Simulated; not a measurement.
# AlInSb2: Se on a Sb site, part 2 of 3

Aim: put Se on a Sb site into a supercell of AlInSb2 (P-4m2 host), relax it, and see where its spin, its levels and any extra charge sit.

DFT PBE, scalar-relativistic, plane waves, PAW. Earlier steps stand in the parts before.

## (4) The neutral defect

File input.yaml:

```yaml
crystal:
  lattice:
    - [-9.012331, -9.012331, 0.0]
    - [9.012331, -9.012331, 0.0]
    - [0.0, 9.012331, 12.697646]
  atoms:
    - { symbol: Al, position: [0.0004909937, -0.0008415858, -0.0004475015] }
    - { symbol: Al, position: [-0.0004176833, -0.000612243, 0.4993061134] }
    - { symbol: Al, position: [-0.0033760673, 0.496478983, 0.5024389319], spin: 0.2 }
    - { symbol: Al, position: [0.499409588, -0.0005746216, -0.0002914273] }
    - { symbol: Al, position: [0.7556557723, 0.2555876533, 0.5022906762], spin: 0.2 }
    - { symbol: Al, position: [-0.0001517829, 0.4999066279, 0.0007139486] }
    - { symbol: Al, position: [0.5009402201, 0.0010235662, 0.5000723611] }
    - { symbol: Al, position: [0.7501920225, 0.250027039, -0.0003331741] }
    - { symbol: Al, position: [0.4994037863, 0.4993487245, 0.4992582099] }
    - { symbol: Al, position: [0.7500981454, 0.7487986897, -0.0002956185] }
    - { symbol: Al, position: [0.2496940101, 0.2495625491, 0.499334884] }
    - { symbol: Al, position: [0.499209585, 0.5004050909, -0.0004427689] }
    - { symbol: Al, position: [0.7496696352, 0.7496155886, 0.4992780885] }
    - { symbol: Al, position: [0.2487357359, 0.2502410226, -0.0003131352] }
    - { symbol: Al, position: [0.2507801779, 0.7507237573, 0.0007988218] }
    - { symbol: Al, position: [0.248699006, 0.7486880881, 0.4999640249] }
    - { symbol: In, position: [0.8744189942, 0.1236343632, 0.2482511493] }
    - { symbol: In, position: [0.873488589, 0.1234704324, 0.7492145052] }
    - { symbol: In, position: [0.8745057517, 0.6247728135, 0.7493697382], spin: 0.2 }
    - { symbol: In, position: [0.3768620882, 0.1259439359, 0.2510080869] }
    - { symbol: In, position: [0.6236823232, 0.3733982083, 0.749243048] }
    - { symbol: In, position: [0.8747089169, 0.6237426751, 0.2510334914] }
    - { symbol: In, position: [0.3747556524, 0.125028716, 0.7500676902] }
    - { symbol: In, position: [0.6236499597, 0.3743848733, 0.2483318821] }
    - { symbol: In, position: [0.3755886068, 0.6255316048, 0.7493395469] }
    - { symbol: In, position: [0.6262996171, 0.8768430301, 0.2512125137] }
    - { symbol: In, position: [0.1245971588, 0.3745522465, 0.7493454941], spin: 0.2 }
    - { symbol: In, position: [0.375006915, 0.6253094979, 0.2504388666] }
    - { symbol: In, position: [0.6249231628, 0.8745976702, 0.7498994119] }
    - { symbol: In, position: [0.1240942877, 0.3746889946, 0.25116461] }
    - { symbol: In, position: [0.1252335779, 0.8748752222, 0.2504238723] }
    - { symbol: In, position: [0.1256656724, 0.8754756798, 0.7492992645] }
    - { symbol: Se, position: [0.9312295525, 0.4313521559, 0.6128002178], spin: 0.2 }
    - { symbol: Sb, position: [0.6853835989, 0.1852603337, 0.6152851037] }
    - { symbol: Sb, position: [0.9330768176, 0.4328113391, 0.1166819803] }
    - { symbol: Sb, position: [0.6824139903, 0.1824005084, 0.1149534958] }
    - { symbol: Sb, position: [0.9331295576, 0.9316623851, 0.1150831315] }
    - { symbol: Sb, position: [0.4326030986, 0.43251792, 0.6153719798] }
    - { symbol: Sb, position: [0.6831623459, 0.6830035475, 0.1166578757] }
    - { symbol: Sb, position: [0.9326574351, 0.9325192865, 0.6153329714] }
    - { symbol: Sb, position: [0.181654911, 0.1829724469, 0.6148371335] }
    - { symbol: Sb, position: [0.431734051, 0.4331399597, 0.1151496644] }
    - { symbol: Sb, position: [0.6829030606, 0.6815460883, 0.614690703] }
    - { symbol: Sb, position: [0.1831528297, 0.183067044, 0.1166146913] }
    - { symbol: Sb, position: [0.433758561, 0.9334820527, 0.116759134] }
    - { symbol: Sb, position: [0.1828522986, 0.6828042304, 0.1158123692] }
    - { symbol: Sb, position: [0.4323467035, 0.9324144492, 0.6151603956] }
    - { symbol: Sb, position: [0.1799145878, 0.6797832234, 0.6154355541] }
    - { symbol: Sb, position: [0.8187646123, 0.070321911, 0.3856425634] }
    - { symbol: Sb, position: [0.8171810673, 0.0663433929, 0.8841736655] }
    - { symbol: Sb, position: [0.5702603565, 0.3184537746, 0.385565318] }
    - { symbol: Sb, position: [0.8167339518, 0.5644491753, 0.8825957665] }
    - { symbol: Sb, position: [0.3174211871, 0.0670544224, 0.3840223691] }
    - { symbol: Sb, position: [0.5666061241, 0.3172122425, 0.8842846513] }
    - { symbol: Sb, position: [0.8168958945, 0.5649459663, 0.3857087044] }
    - { symbol: Sb, position: [0.3167809828, 0.0676948066, 0.8844244775] }
    - { symbol: Sb, position: [0.5676055796, 0.8168283168, 0.8843403086] }
    - { symbol: Sb, position: [0.0651209231, 0.3167527983, 0.3856851648] }
    - { symbol: Sb, position: [0.315650642, 0.5679820468, 0.8826338406] }
    - { symbol: Sb, position: [0.5671396629, 0.817527951, 0.3841370699] }
    - { symbol: Sb, position: [0.0643157549, 0.3167797231, 0.8825822136] }
    - { symbol: Sb, position: [0.3164104095, 0.5666728725, 0.3840371951] }
    - { symbol: Sb, position: [0.0681166716, 0.8156483078, 0.882609676] }
    - { symbol: Sb, position: [0.0666017545, 0.8162258563, 0.3839701387] }
magnetization:
  spin_polarized: true
basis:
  ecutwfc: 420
  fft_grid_basis: typed
kpoints:
  mp_grid: { grid: [1, 1, 1] }
hamiltonian:
  xc: pbe
  pseudopotentials: { kind: paw }
scf:
  occupations: { method: gaussian, width: 0.05 }
output:
  forces: true
  stress: false
  eigenvalues: true
  bader: true
  write_density: true
  volumetric_format: npy
  populations: true
```

Launch:

```
$ dft run input.yaml --threads 8 --pin off --max-ram 16384MiB --backend cpu --events-out ev --progress --plain --runs-dir out
```

Standard output:

```text
Warning: RAYON_NUM_THREADS=8 ignored (pool sized by the plan → 8); use --threads N
Engine: dft, aarch64-unknown-linux-gnu
Pseudopotentials: kind: paw
Pseudopotential: Al, paw, valence charge 3, recommended cutoff 420 eV (normal), Al.paw
Pseudopotential: In, paw, valence charge 13, recommended cutoff 420 eV (normal), In.paw
Pseudopotential: Se, paw, valence charge 16, recommended cutoff 420 eV (normal), Se.paw
Pseudopotential: Sb, paw, valence charge 15, recommended cutoff 420 eV (normal), Sb.paw
Functional definition: PBE
  parameter kappa = 0.804
  parameter beta = 0.06672455060314922
  exchange = pbe_x(kappa = kappa, mu = beta*pi^2/3)
  correlation = pbe_c(beta = beta)
Crystal: 64 atoms, lattice volume = 2062.659 Å³
Basis set: ecut = 420 eV, 40335 PW (Γ), exchange–correlation on 180×180×216 points (8 copies of the dense FFT grid, shifted against one another)
Bands: 443, of which v1, the nominal top of the filled ones, is band 369 counted from 1 (368 counted from 0)
Symmetry: 1 space group operations
Space group: P1 (ITA 1), of the structure as read, at distance tolerance 1.3e-4 Å
Magnetic group: BNS 1.1 (UNI 1), of the structure as read, at distance tolerance 1.3e-4 Å
k-points: 1
Non-local potential: Al, projectors of the file, l = 0: 2, l = 1: 2, l = 2: 1
Non-local potential: In, projectors of the file, l = 0: 2, l = 1: 2, l = 2: 2, l = 3: 2
Non-local potential: Se, projectors of the file, l = 0: 2, l = 1: 2, l = 2: 3, l = 3: 1
Non-local potential: Sb, projectors of the file, l = 0: 2, l = 1: 2, l = 2: 2, l = 3: 2
PAW form: soft (Blöchl's): semilocal exchange-correlation on the pseudo side does not see the compensation charge
PAW one-centre angular grid: Al, 110 points (default); XC on 64 Gauss nodes
PAW one-centre angular grid: In, 590 points (default); XC on 64 Gauss nodes
PAW one-centre angular grid: Se, 590 points (default); XC on 64 Gauss nodes
PAW one-centre angular grid: Sb, 590 points (default); XC on 64 Gauss nodes
Initial density: superposition of atomic densities (chi_scale 0.1, normalization cell, long waves kept (reshape's long-wave potential 0.34 eV rms))
Starting moments: Σ|m| = 1 μB on 5 of 64 sites
Initial wavefunctions: pseudopotential atomic-orbital guess
Functional: x = pbe(κ = 0.804, μ = 0.2195149727645171), c = pbe(β = 0.06672455060314922)
SCF iter   1: F=—  HF=-304669.123711 eV  |F-HF|=—  |Δ(HF+E_count)|=         —  Δρ=1.51e-2 (↑1.51e-2 ↓1.45e-2)  dr2=5.80e1  dr2_m=1.06e-1  M=0.482 μB ∫|m|=0.526 μB  β_m=0.30  ethr=3.10e-3  ⟨swp⟩=7.0  Hψ=3710  notcnv=0  defer=3
preconditioner: auto → Kerker (q_TF=auto, 2.298 Å⁻¹)  [metal: Δε(μ)=0.042 eV  Ē_g=10.944 eV  σ=0.050 eV  W_gap=0.43  n_scr=436 (ndim 8)  ℏωp=16.7 eV  f_vac=0.000  D(μ)=28.78/eV (n_scr^D=130)]
spin=Collinear: Kerker preconditioning applied to the charge; magnetization (m = ρ↑ − ρ↓) channel mixes plain (no charge-response kernel on spin).
SCF iter   2: F=—  HF=-304665.659082 eV  |F-HF|=—  |Δ(HF+E_count)|=    3.46e0  Δρ=1.15e-2 (↑1.15e-2 ↓1.08e-2)  dr2=3.04e1  dr2_m=5.47e-2  M=0.110 μB ∫|m|=0.180 μB  β_m=0.30  ethr=3.10e-3  ⟨swp⟩=2.0  Hψ=1273  notcnv=0  defer=29
SCF iter   3: F=—  HF=-304661.396995 eV  |F-HF|=—  |Δ(HF+E_count)|=    4.26e0  Δρ=4.60e-3 (↑4.60e-3 ↓4.26e-3)  dr2=6.80e0  dr2_m=2.72e-2  M=0.119 μB ∫|m|=0.169 μB  β_m=0.30  ethr=3.10e-3  ⟨swp⟩=2.0  Hψ=1016  notcnv=0  defer=29
[... 6 lines left out ...]
spin-set hold released at iteration 8 (site moments contracting): the magnetisation degrees of freedom join the quasi-Newton model from the next iteration; the mixer history was flushed
[... 7 lines left out ...]
SCF iter  16: F=—  HF=-304660.139437 eV  |F-HF|=—  |Δ(HF+E_count)|=   7.44e-7  Δρ=9.48e-7 (↑9.48e-7 ↓9.08e-7)  dr2=9.21e-7  dr2_m=7.63e-10  M=-0.001 μB ∫|m|=0.001 μB  β_m=0.99  ethr=3.84e-10  ⟨swp⟩=2.0  Hψ=1486  notcnv=0  defer=138
[... 119 lines left out ...]
    19     In     13.0333     0.0000
    20     In     13.0278    -0.0000
    21     In     13.0333     0.0000
    22     In     13.0386     0.0000
    23     In     13.0262    -0.0000
    24     In     13.0278    -0.0000
    25     In     13.0333     0.0000
    26     In     12.9369     0.0000
    27     In     13.0244     0.0000
    28     In     13.0386     0.0000
    29     In     13.0333     0.0000
    30     In     13.0244     0.0000
    31     In     13.0278    -0.0000
    32     Se     16.1865     0.0000
    33     Sb     14.9726     0.0000
    34     Sb     14.9677     0.0000
    35     Sb     14.9682    -0.0000
    36     Sb     14.9662    -0.0000
    37     Sb     14.9691    -0.0000
    38     Sb     14.9733     0.0000
    39     Sb     14.9691    -0.0000
    40     Sb     14.9612     0.0000
    41     Sb     14.9661    -0.0000
    42     Sb     14.9611     0.0000
    43     Sb     14.9734     0.0000
    44     Sb     14.9677     0.0000
    45     Sb     14.9704    -0.0000
    46     Sb     14.9699     0.0000
    47     Sb     14.9725     0.0000
    48     Sb     14.9712     0.0000
    49     Sb     14.9669     0.0000
    50     Sb     14.9713     0.0000
    51     Sb     14.9685     0.0000
    52     Sb     14.9681    -0.0000
    53     Sb     14.9669    -0.0000
    54     Sb     14.9714     0.0000
    55     Sb     14.9669     0.0000
    56     Sb     14.9668     0.0000
    57     Sb     14.9713     0.0000
    58     Sb     14.9683     0.0000
    59     Sb     14.9680    -0.0000
    60     Sb     14.9684     0.0000
    61     Sb     14.9681    -0.0000
    62     Sb     14.9683     0.0000
    63     Sb     14.9681    -0.0000
  spilling = 0.002057 (of n_electrons = 737.000000)
--- Bader charges: 64 sites ---
  site symbol  charge [e]  shift [e]    m [muB]
     0     Al      1.6418     0.0028     0.0000
     1     Al      1.6728     0.0027     0.0000
     2     Al      1.6877     0.0026     0.0000
     3     Al      1.6664     0.0028     0.0000
     4     Al      1.6870     0.0026     0.0000
     5     Al      1.6689     0.0027     0.0000
     6     Al      1.6364     0.0028     0.0000
     7     Al      1.6666     0.0028     0.0000
     8     Al      1.6725     0.0027     0.0000
     9     Al      1.6415     0.0028     0.0000
    10     Al      1.6727     0.0027     0.0000
    11     Al      1.6419     0.0028     0.0000
    12     Al      1.6722     0.0027     0.0000
    13     Al      1.6417     0.0028     0.0000
    14     Al      1.6690     0.0027     0.0000
    15     Al      1.6365     0.0028     0.0000
    16     In      0.4722     0.0004     0.0000
    17     In      0.4721     0.0004     0.0000
    18     In      0.5460     0.0003     0.0000
    19     In      0.4609     0.0003     0.0000
    20     In      0.4721     0.0004     0.0000
    21     In      0.4608     0.0003     0.0000
    22     In      0.4548     0.0003     0.0000
    23     In      0.4723     0.0004     0.0000
    24     In      0.4721     0.0004     0.0000
    25     In      0.4609     0.0003     0.0000
    26     In      0.5460     0.0003     0.0000
    27     In      0.4745     0.0004     0.0000
    28     In      0.4548     0.0003     0.0000
    29     In      0.4609     0.0003     0.0000
    30     In      0.4745     0.0004     0.0000
    31     In      0.4721     0.0004     0.0000
    32     Se     -1.1721     0.0005     0.0000
    33     Sb     -1.0557     0.0013     0.0000
    34     Sb     -1.0707     0.0012     0.0000
    35     Sb     -1.0710     0.0012     0.0000
    36     Sb     -1.0689     0.0012     0.0000
    37     Sb     -1.0763     0.0012     0.0000
    38     Sb     -1.0520     0.0013     0.0000
    39     Sb     -1.0762     0.0012     0.0000
    40     Sb     -1.0556     0.0012     0.0000
    41     Sb     -1.0690     0.0012     0.0000
    42     Sb     -1.0549     0.0012     0.0000
    43     Sb     -1.0520     0.0013     0.0000
    44     Sb     -1.0709     0.0012     0.0000
    45     Sb     -1.0775     0.0012     0.0000
    46     Sb     -1.0357     0.0014     0.0000
    47     Sb     -1.0562     0.0013     0.0000
    48     Sb     -1.0774     0.0013     0.0000
    49     Sb     -1.0657     0.0012     0.0000
    50     Sb     -1.0775     0.0013     0.0000
    51     Sb     -1.0559     0.0012     0.0000
    52     Sb     -1.0733     0.0012     0.0000
    53     Sb     -1.0656     0.0012     0.0000
    54     Sb     -1.0777     0.0013     0.0000
    55     Sb     -1.0653     0.0012     0.0000
    56     Sb     -1.0653     0.0012     0.0000
    57     Sb     -1.0778     0.0013     0.0000
    58     Sb     -1.0556     0.0012     0.0000
    59     Sb     -1.0728     0.0012     0.0000
    60     Sb     -1.0561     0.0012     0.0000
    61     Sb     -1.0730     0.0012     0.0000
    62     Sb     -1.0555     0.0012     0.0000
    63     Sb     -1.0734     0.0012     0.0000
  estimated error of the sums over rays = 5.8e-4 e
```

Run time: 2.2 min. Hardware: 8 threads of Arm Neoverse V2, shared host; peak memory 5 GiB.

Density of the defect cell less that of the perfect one in a lattice plane of the grid's cell (edges 12.75 and 12.75 Å, at 0.613 of the third edge), which holds Se and Sb.

Values in e/Å³, 12 rows by 12 columns:
```
 0.00  0.00  0.00  0.00  0.00  0.28  0.00  0.00  0.00  0.00  0.00  0.19
 0.00  0.00  0.00  0.00  0.00  0.00  0.00  0.00  0.00  0.00  0.00  0.00
 0.00  0.00 -0.09 -0.04  0.00  0.00  0.00 -0.01 -0.04  0.00  0.00  0.00
 0.00  0.03  1.94 -0.08  0.00  0.00  0.00  0.00  0.24  0.03  0.00  0.00
-0.01  0.02  0.03  0.00  0.00  0.00  0.00  0.00  0.00  0.01  0.00 -0.02
 0.00 -0.01  0.00  0.00  0.00  0.00  0.00  0.00  0.00  0.00 -0.03 -0.03
-0.03 -0.02  0.00  0.00  0.00  0.22  0.00  0.00  0.00  0.00 -0.01  8.19
-0.04  0.00  0.00  0.00  0.00  0.00  0.00  0.00  0.00  0.00 -0.02 -0.01
 0.00  0.01  0.03  0.00  0.00  0.00  0.00  0.00  0.09  0.04  0.00  0.00
 0.00  0.00  0.22 -0.03  0.00  0.00  0.00 -0.02 -1.68  0.10  0.00  0.00
 0.00  0.00  0.00 -0.01  0.00  0.00  0.00 -0.01 -0.02  0.00  0.00  0.00
 0.00  0.00  0.00  0.00  0.00  0.00 -0.01  0.00  0.00  0.00  0.00  0.00
```
Columns run along the first of these edges and rows up along the second, over one cell in 12 and 12 even steps from the bottom left corner. Atoms in the plane (fractional): Se at (0.93, 0.43), Sb at (0.69, 0.19), Sb at (0.43, 0.43), Sb at (0.93, 0.93), Sb at (0.18, 0.18), Sb at (0.68, 0.68), Sb at (0.43, 0.93), Sb at (0.18, 0.68).

## (5) Energy-resolved densities of the defect cell

input.yaml, as its differences from that of step 4:

```diff
@@ -8,5 +8,5 @@
     - { symbol: Al, position: [-0.0004176833, -0.000612243, 0.4993061134] }
-    - { symbol: Al, position: [-0.0033760673, 0.496478983, 0.5024389319], spin: 0.2 }
+    - { symbol: Al, position: [-0.0033760673, 0.496478983, 0.5024389319] }
     - { symbol: Al, position: [0.499409588, -0.0005746216, -0.0002914273] }
-    - { symbol: Al, position: [0.7556557723, 0.2555876533, 0.5022906762], spin: 0.2 }
+    - { symbol: Al, position: [0.7556557723, 0.2555876533, 0.5022906762] }
     - { symbol: Al, position: [-0.0001517829, 0.4999066279, 0.0007139486] }
@@ -24,3 +24,3 @@
     - { symbol: In, position: [0.873488589, 0.1234704324, 0.7492145052] }
-    - { symbol: In, position: [0.8745057517, 0.6247728135, 0.7493697382], spin: 0.2 }
+    - { symbol: In, position: [0.8745057517, 0.6247728135, 0.7493697382] }
     - { symbol: In, position: [0.3768620882, 0.1259439359, 0.2510080869] }
@@ -32,3 +32,3 @@
     - { symbol: In, position: [0.6262996171, 0.8768430301, 0.2512125137] }
-    - { symbol: In, position: [0.1245971588, 0.3745522465, 0.7493454941], spin: 0.2 }
+    - { symbol: In, position: [0.1245971588, 0.3745522465, 0.7493454941] }
     - { symbol: In, position: [0.375006915, 0.6253094979, 0.2504388666] }
@@ -38,3 +38,3 @@
     - { symbol: In, position: [0.1256656724, 0.8754756798, 0.7492992645] }
-    - { symbol: Se, position: [0.9312295525, 0.4313521559, 0.6128002178], spin: 0.2 }
+    - { symbol: Se, position: [0.9312295525, 0.4313521559, 0.6128002178] }
     - { symbol: Sb, position: [0.6853835989, 0.1852603337, 0.6152851037] }
@@ -82,2 +82,3 @@
   occupations: { method: gaussian, width: 0.05 }
+  n_extra_bands: 23
 output:
@@ -86,5 +87,24 @@
   eigenvalues: true
-  bader: true
-  write_density: true
+  bader: false
+  write_density: false
   volumetric_format: npy
   populations: true
+  band_densities:
+    - { e_range: [-0.25, 0.25] }
+    - { e_range: [-1.2, 0.0] }
+    - { e_range: [0.0, 1.2] }
+    - { e_range: [-0.03, 0.03] }
+    - { e_range: [-0.47, -0.24] }
+    - { e_range: [0.34, 0.45] }
+    - { e_range: [0.61, 0.77] }
+  dos:
+    e_range: [-30, 8]
+    de: 0.02
+    method: { smearing: { sigma: 0.03, scheme: gaussian } }
+    projected: { site_lists: { Al: [Al], In: [In], Sb: [Sb], Se: [Se] } }
+checkpoint:
+  read: start.run
+  write: ck
+  compress: false
+  write_wavefunctions: false
+  write_every: 100000
```

Launch:

```
$ dft run input.yaml --threads 8 --pin off --max-ram 16384MiB --backend cpu --events-out ev --progress --plain --runs-dir out
```

Standard output, shortened:

```text
Warning: checkpoint.read: spin seed differs: saved 4e5e3ee177a3…, current ec00cef56297…; the loaded state replaces the seed-built initial guess (but the starting_ns of a DFT+U solve that opens without the state's occupation matrices), so the run may converge into the producing seed's [...]
Warning: RAYON_NUM_THREADS=8 ignored (pool sized by the plan → 8); use --threads N
scf.n_extra_bands = 23 over 369 filled bands (N_el = 737.0): the run solves 392 bands
[...]
[... 2 set-up lines as earlier in the session ...]
[...]
  window                                       electrons  max residual (eV)  cut levels
  e_range: [-0.25, 0.25]             1.000000 + 1.000000             1.1e-6           0
  e_range: [-1.2, 0]               12.000000 + 12.000000             4.7e-6           0
  e_range: [0, 1.2]                10.000000 + 10.000000             3.1e-6           0
  e_range: [-0.03, 0.03]             1.000000 + 1.000000             1.1e-6           0
  e_range: [-0.47, -0.24]            3.000000 + 3.000000             3.5e-6           0
  e_range: [0.34, 0.45]              2.000000 + 2.000000             2.0e-6           0
  e_range: [0.61, 0.77]              3.000000 + 3.000000             2.3e-6           0
```

It took 63 s on 8 threads of Arm Neoverse V2, shared host; peak memory 7.2 GiB.

A state near the Fermi level.

The state is spread through the supercell, as for a shallow or band-like state: under 10 % lies on the atoms within 3.2 Å of the site, which are 10 % of all atoms.
Its character is Sb 5p (80 %) and In 5p (10 %).
The window holds 6 spin-orbitals, filled.
The perfect supercell's gap is 0.4 eV at this level.

A state near the Fermi level.

The state is partly localised: about 20 % lies on the atoms within 3.2 Å of the site, which are 10 % of all atoms; the largest shares are on the Se atom at the site (under 10 %).
Its character is In 5s (30 %), Sb 5s (30 %) and Al 3s (25 %).
The window holds 2 spin-orbitals, partly filled.
The perfect supercell's gap is 0.4 eV at this level.

(Continued in part 3 of 3.)
